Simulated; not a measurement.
# MgRh: response to strain, part 2 of 2

Aim: deform MgRh (equal xy, yz and zx engineering shear strains of +2 %) and compute stress, forces and field gradients with LAPW, PAW and all-electron datasets made for the crystal.

DFT LDA; a database cell (COD). «Crystal datasets» are all-electron PAW datasets made for this crystal.

### Step 5. All-electron PAW on datasets made for the crystal

input.yaml

```yaml
crystal:
  lattice:
    - [3.0992, 0.030992, 0.030992]
    - [0.030992, 3.0992, 0.030992]
    - [0.030992, 0.030992, 3.0992]
  atoms:
    - { symbol: Mg, position: [0.0, 0.0, 0.0] }
    - { symbol: Rh, position: [0.5, 0.5, 0.5] }
kpoints:
  mp_grid: { grid: [13, 13, 13] }
scf:
  occupations: { method: fermi_dirac, width: 0.05 }
hamiltonian:
  xc: lda
  pseudopotentials: { kind: all_electron, datasets: crystal }
output:
  forces: true
  stress: true
  eigenvalues: true
  efg: { contact_densities: true }
```

Command:

```sh
dft run input.yaml --threads 1 --pin off --max-ram 3072MiB --backend cpu --events-out ev --progress --plain --runs-dir out
```

Log:

```text
hamiltonian.pseudopotentials.datasets: crystal makes datasets for this crystal and solves the spheres of its atoms anew in each pass: cutoff 260.0 eV, the density's 1040.0 eV; for an error of 0.50 meV an atom under PBE, 1.0 meV for the cell; an energy difference from a run of another recipe may be off by several times the error for the cell, under r2SCAN by more, where some 0.1 meV an atom stays at smaller errors; Mg in spheres of 1.286 Å, 10 of its electrons in bands; Rh in spheres of 1.376 Å, 17 of its electrons in bands
Rh: output.efg is read without spin–orbit coupling, which moves field gradients at and beside such atoms by some per cent and up to a factor of two; PAW files take it under magnetization.noncollinear and magnetization.spin_orbit
Engine: dft
Pseudopotentials: kind: all_electron
Pseudopotential: Mg, paw, valence charge 10, recommended cutoff 260 eV (normal), Koelling and Harmon's equation, gaussian nucleus
Pseudopotential: Rh, paw, valence charge 17, recommended cutoff 260 eV (normal), Koelling and Harmon's equation, gaussian nucleus
Functional definition: SPW92
  exchange = slater_x
  correlation = pw_c
Crystal: 2 atoms, lattice volume = 29.759 Å³
Basis set: ecut = 260 eV, 263 PW (Γ)
Bands: 18, of which v1, the nominal top of the filled ones, is band 14 counted from 1 (13 counted from 0)
Symmetry: 12 space group operations
Space group: R-3m (ITA 166), of the structure as read, at distance tolerance 3.1e-5 Å
k-points: 231 of 2197
Non-local potential: Mg, projectors of the file, l = 0: 3, l = 1: 3
Non-local potential: Rh, projectors of the file, l = 0: 3, l = 1: 2, l = 2: 2
PAW form: soft (Blöchl's): semilocal exchange-correlation on the pseudo side does not see the compensation charge
PAW one-centre angular grid: Mg, 110 points (default); XC on its mesh's 1993 points in the sphere
PAW one-centre angular grid: Rh, 590 points (default); XC on its mesh's 1879 points in the sphere
Initial density: superposition of atomic densities (neutral atoms: chi_scale 0, normalization atom)
Initial wavefunctions: pseudopotential atomic-orbital guess
Functional: x = slater, c = lda
iter 1 solved again at ethr=6.80e-3 eV; its pass at ethr=1.00e-1 eV (dr2=1.83e0 eV) is discarded
SCF iter   1: F=—  HF=-135493.646817 eV  |F-HF|=—  |Δ(HF+E_count)|=         —  Δρ=8.47e-2  dr2=2.16e0  ethr=6.80e-3  ⟨swp⟩=2.8  Hψ=22296  notcnv=0
preconditioner: auto → none  [metal: Δε(μ)=0.006 eV  Ē_g=8.714 eV  σ=0.050 eV  W_gap=0.03  n_scr=6 (ndim 8)  ℏωp=22.6 eV  f_vac=0.000  D(μ)=2.10/eV (n_scr^D=26)  sad-step TF]
iter 2 solved again at ethr=3.27e-4 eV; its pass at ethr=6.80e-3 eV (dr2=8.82e-2 eV) is discarded
SCF iter   2: F=—  HF=-135493.257946 eV  |F-HF|=—  |Δ(HF+E_count)|=   3.89e-1  Δρ=1.99e-2  dr2=8.68e-2  ethr=3.27e-4  ⟨swp⟩=2.9  Hψ=17034  notcnv=0  defer=50
SCF iter   3: F=—  HF=-135493.207182 eV  |F-HF|=—  |Δ(HF+E_count)|=   5.08e-2  Δρ=8.39e-3  dr2=1.68e-2  ethr=3.22e-4  ⟨swp⟩=2.2  Hψ=8350  notcnv=0  defer=9
SCF iter   4: F=—  HF=-135493.233705 eV  |F-HF|=—  |Δ(HF+E_count)|=   2.65e-2  Δρ=1.20e-2  dr2=5.12e-2  ethr=6.23e-5  ⟨swp⟩=3.0  Hψ=11444  notcnv=0
SCF iter   5: F=—  HF=-135493.232398 eV  |F-HF|=—  |Δ(HF+E_count)|=   1.31e-3  Δρ=9.43e-4  dr2=4.24e-4  ethr=6.23e-5  ⟨swp⟩=3.0  Hψ=9575  notcnv=0
SCF iter   6: F=—  HF=-135493.233556 eV  |F-HF|=—  |Δ(HF+E_count)|=   1.16e-3  Δρ=8.17e-4  dr2=2.83e-4  ethr=1.57e-6  ⟨swp⟩=3.0  Hψ=9679  notcnv=0
SCF iter   7: F=—  HF=-135493.233622 eV  |F-HF|=—  |Δ(HF+E_count)|=   6.57e-5  Δρ=9.21e-4  dr2=3.29e-4  ethr=1.05e-6  ⟨swp⟩=2.0  Hψ=7329  notcnv=0
SCF iter   8: F=—  HF=-135493.233569 eV  |F-HF|=—  |Δ(HF+E_count)|=   5.27e-5  Δρ=1.80e-4  dr2=1.20e-5  ethr=1.05e-6  ⟨swp⟩=2.7  Hψ=7551  notcnv=0
SCF iter   9: F=—  HF=-135493.233567 eV  |F-HF|=—  |Δ(HF+E_count)|=   1.45e-6  Δρ=3.04e-5  dr2=2.62e-7  ethr=4.44e-8  ⟨swp⟩=3.0  Hψ=8147  notcnv=0
SCF iter  10: F=—  HF=-135493.233567 eV  |F-HF|=—  |Δ(HF+E_count)|=   4.13e-8  Δρ=3.36e-6  dr2=2.41e-9  ethr=9.71e-10  ⟨swp⟩=3.0  Hψ=8469  notcnv=0
SCF iter  11: F=-135493.233567 eV  HF=-135493.233567 eV  |F-HF|=3.20e-10  |Δ(HF+E_count)|=  3.20e-10  Δρ=9.66e-7  dr2=4.15e-10  ethr=8.92e-12  ⟨swp⟩=3.6  Hψ=9632  notcnv=0
SCF 1 converged in 11 iterations: F = -135493.233568 eV  dr2 = 4.15e-10
  Residual-converged pass: ⟨swp⟩=2.1  Hψ=4808  notcnv=0  max |occ|·‖R‖ = 5.3e-6 eV (tolerance 5.3e-6 eV)  dr2=4.12e-10  dr2_onsite=1.87e-9  max |Δocc| = 1.0e-11
SCF converged after 11 iterations
Free energy (F): -135493.233568 eV
Harris-Foulkes:  -135493.233568 eV  (|F-HF|=3.20e-10)
Internal energy: -135493.222354 eV  (E = F + TS)
E sigma→0 (E₀):  -135493.227961 eV
Entropy (-TS):   -0.011214 eV (-5.607 meV/atom)
Past the cutoff: the bands carry plane waves up to 1.75 times it, of which those up to 1.5 times it add -0.000259 eV an atom, each by itself; the spheres take 0.000299 eV an atom off the energy for waves past 1.75 times it
By the cutoff:   a pressure is off by up to 0.008 GPa (1.2 times the spheres' own share and the shells' term, over an atom's volume, and 0.004 GPa: a bound that held against runs at twice the plane waves)
Past the cutoffs: a stress includes -0.0004 GPa for waves and charges beyond them, in addition to the slope of what the spheres take
In the spheres:  the bands' charges fall short by 6.2e-7 e at most (sound up to 1e-3)
Fermi energy:    14.410434 eV
--- Per-component energies (eV) ---
  The terms above E_closure are by the made datasets' own strengths, without shells solved beside the bands.
--- Forces (eV/Å), atoms counted from 1 ---
  atom   1  Mg     0.00000000     0.00000000     0.00000000
  atom   2  Rh     0.00000000    -0.00000000     0.00000000
  max |Σ_I F_I| component: 4.22e-30 eV/Å
--- Stress (GPa, compression-positive) ---
       -6.114754      -1.436706      -1.436706
       -1.436706      -6.114754      -1.436706
       -1.436706      -1.436706      -6.114754
  P = ⅓ Tr σ = -6.1148 GPa (-61.148 kbar)
--- PAW observables at the nuclei: V_zz in 10²¹ V/m², potentials from the cell's mean, atoms counted from 1 ---
  atom   1  Mg V_zz =    +0.133414   η = 0.0000   by run symmetry: allowed
            electrostatic potential = -1107.299214 V   contact ρ = 7721.983068 e/Å³
  atom   2  Rh V_zz =    -0.459307   η = -0.0000   by run symmetry: allowed
            electrostatic potential = -7017.130823 V   contact ρ = 786607.749307 e/Å³
--- Band table (eV; the first three rows and the last of 231) ---
  k-point 0: bands = ["-62.6673", "-58.8516", "-30.6210", "-30.6210", "-30.6060", "-26.2666", "-26.2666", "-26.2632", "7.4165", "11.5143", "11.5143", "14.2080", "14.2080", "14.2975", "22.6562", "22.6562"]
  k-point 1: bands = ["-62.6670", "-58.8516", "-30.6246", "-30.6204", "-30.6070", "-26.2680", "-26.2667", "-26.2636", "7.5217", "11.5402", "11.5633", "14.1364", "14.1733", "14.2694", "21.9137", "22.8125"]
  k-point 2: bands = ["-62.6660", "-58.8514", "-30.6372", "-30.6188", "-30.6074", "-26.2724", "-26.2670", "-26.2642", "7.8301", "11.6133", "11.6967", "13.9475", "14.0043", "14.2740", "20.4860", "23.2512"]
  k-point 230: bands = ["-62.6499", "-58.8471", "-30.6899", "-30.6897", "-30.6816", "-26.2916", "-26.2914", "-26.2883", "11.3129", "11.3539", "11.3952", "15.0330", "15.0460", "18.5173", "18.8870", "19.2122"]
```

Run time: 21 s. Hardware: 1 thread of Intel Xeon Platinum 8488C (Sapphire Rapids), shared host; peak memory 0.69 GiB.

Read from it: pressure -6.11 GPa; no gap; Vzz Mg1 0.13 (η = 0.00), Rh2 -0.46 (η = 0.00) (10²¹ V/m²).

### Step 6. Stress and forces compared

Stress (GPa, compression positive):

| method | xx | yy | zz | yz | xz | xy |
| --- | --- | --- | --- | --- | --- | --- |
| LAPW | -6.12 | -6.12 | -6.12 | -1.44 | -1.44 | -1.44 |
| PAW | -6.16 | -6.16 | -6.16 | -1.43 | -1.43 | -1.43 |
| crystal datasets | -6.11 | -6.11 | -6.11 | -1.44 | -1.44 | -1.44 |

```
          method  pressure (GPa)  Vzz Mg1 (10²¹ V/m²)  Vzz Rh2 (10²¹ V/m²)  SCF cycles, all passes
            LAPW           -6.12                    –                    –                       7
             PAW           -6.16                 0.11                -0.45                       6
crystal datasets           -6.11                 0.13                -0.46                      11
```

### Step 7. Results

What follows sums up all 2 parts.

| quantity | value |
| --- | --- |
| pressure | LAPW -6.12, PAW -6.16, crystal datasets -6.11 GPa |
| largest shear or deviatoric stress (LAPW) | 1.44 GPa |

The largest part of the stress beyond the pressure is 1.44 GPa in size; the atoms are carried along and not relaxed. No run of the undeformed cell stands beside it, so the pressure holds what the given cell had before the change. PAW: stress within 0.05 GPa of LAPW. Crystal datasets: stress within 0.01 GPa of LAPW.
